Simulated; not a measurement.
# MnHg: a shear that moves c along a

The task here is to estimate one member of a computed series from the others.

Computed with an electronic-structure code (DFT PBE, scalar-relativistic, plane waves, PAW, unless a step's input says otherwise).

2 further runs of the same task are left out: 2 set aside as unsound or not needed.

## The starting structure

Mn (site symmetry m-3m) has 8 Hg at 2.88 Å as nearest neighbours. Around Hg (site symmetry m-3m) lie 8 Mn at 2.88 Å.

As a file:

```cif
data_structure
_symmetry_space_group_name_H-M 'Pm-3m'
_symmetry_Int_Tables_number 221
_cell_length_a 3.3241
_cell_length_b 3.3241
_cell_length_c 3.3241
_cell_angle_alpha 90.000
_cell_angle_beta 90.000
_cell_angle_gamma 90.000
_cell_volume 36.73
loop_
_atom_site_label
_atom_site_type_symbol
_atom_site_symmetry_multiplicity
_atom_site_Wyckoff_symbol
_atom_site_fract_x
_atom_site_fract_y
_atom_site_fract_z
_atom_site_occupancy
Mn1 Mn 1 b 0.50000 0.50000 0.50000 1
Hg1 Hg 1 a 0.00000 0.00000 0.00000 1
```

This cell was relaxed beforehand with the same method: volume 18.37 Å³/atom, gap on the mesh none (metal), site moments up to 3.9 μB.

The unstrained cell was computed beforehand with the same settings: E(σ→0) = -17711.5973 eV for 2 atoms, gap none (metal).

The first run:

The input, input.yaml:

```yaml
crystal:
  lattice:
    - [3.322047015, 0.0, 0.0]
    - [0.0, 3.322047015, 0.0]
    - [0.0665663287, 0.0, 3.3283164363]
  atoms:
    - { symbol: Mn, position: [0.5, 0.5, 0.5], spin: 4.3 }
    - { symbol: Hg, position: [0.0, 0.0, 0.0] }
basis:
  ecutwfc: 420
kpoints:
  mp_grid: { grid: [12, 12, 12] }
hamiltonian:
  xc: pbe
scf:
  occupations: { method: gaussian, width: 0.1 }
output:
  forces: true
  stress: true
  eigenvalues: true
  populations: true
magnetization:
  spin_polarized: true
```

Command:

```bash
$ dft run input.yaml --threads 1 --pin off --max-ram 1331MiB --backend cpu --events-out ev --progress --plain --runs-dir out
```

Steps of the session up to this table: Strain +2.0 %; The cell strained by +4.0 %; The cell strained by +6.0 %; At +8.0 %; At +12.0 %.

One of the session's tables, all rows but one given; the rest of the session is left out.

```
strain (%)  ΔE (meV/atom)  c (Å)  moment (μB/cell)
      +0.0            0.0  3.328              3.94
      +2.0            1.1  3.329              3.93
      +4.0              ?      ?                 ?
      +6.0            9.5  3.334              3.91
      +8.0           16.6  3.339              3.91
     +12.0           36.7  3.352              3.90
```

Estimate the missing values for strain (%) = +4.0.

Worked estimate for «ΔE (meV/atom)». A straight line through the neighbours (2.0, 1.1) and (6.0, 9.5) gives 1.1 + (9.5 − 1.1) × (4.0 − 2.0) / (6.0 − 2.0) = 5.3; a parabola fitted to 4 rows on both sides gives 4.3.

As computed: ΔE (meV/atom): 4.4; c (Å): 3.331; moment (μB/cell): 3.92. In «ΔE (meV/atom)» the line misses by +0.9 and the parabola by -0.1.

ΔE is over the unstrained cell. Stress in GPa, positive in compression, on the Cartesian axes of the input. 

To keep in mind: The runs treat Hg without spin-orbit coupling.

Wall time of the runs with 2 atoms in the input: PBE single point (6 runs), 23 to 65 s each on one thread (processor not recorded); PBE cell relaxation, 1.7 min on one thread of Intel Xeon Platinum 8488C (Sapphire Rapids). The times give a sense of scale, and aren't a controlled comparison. Some hosts were shared, and the program was a development build.
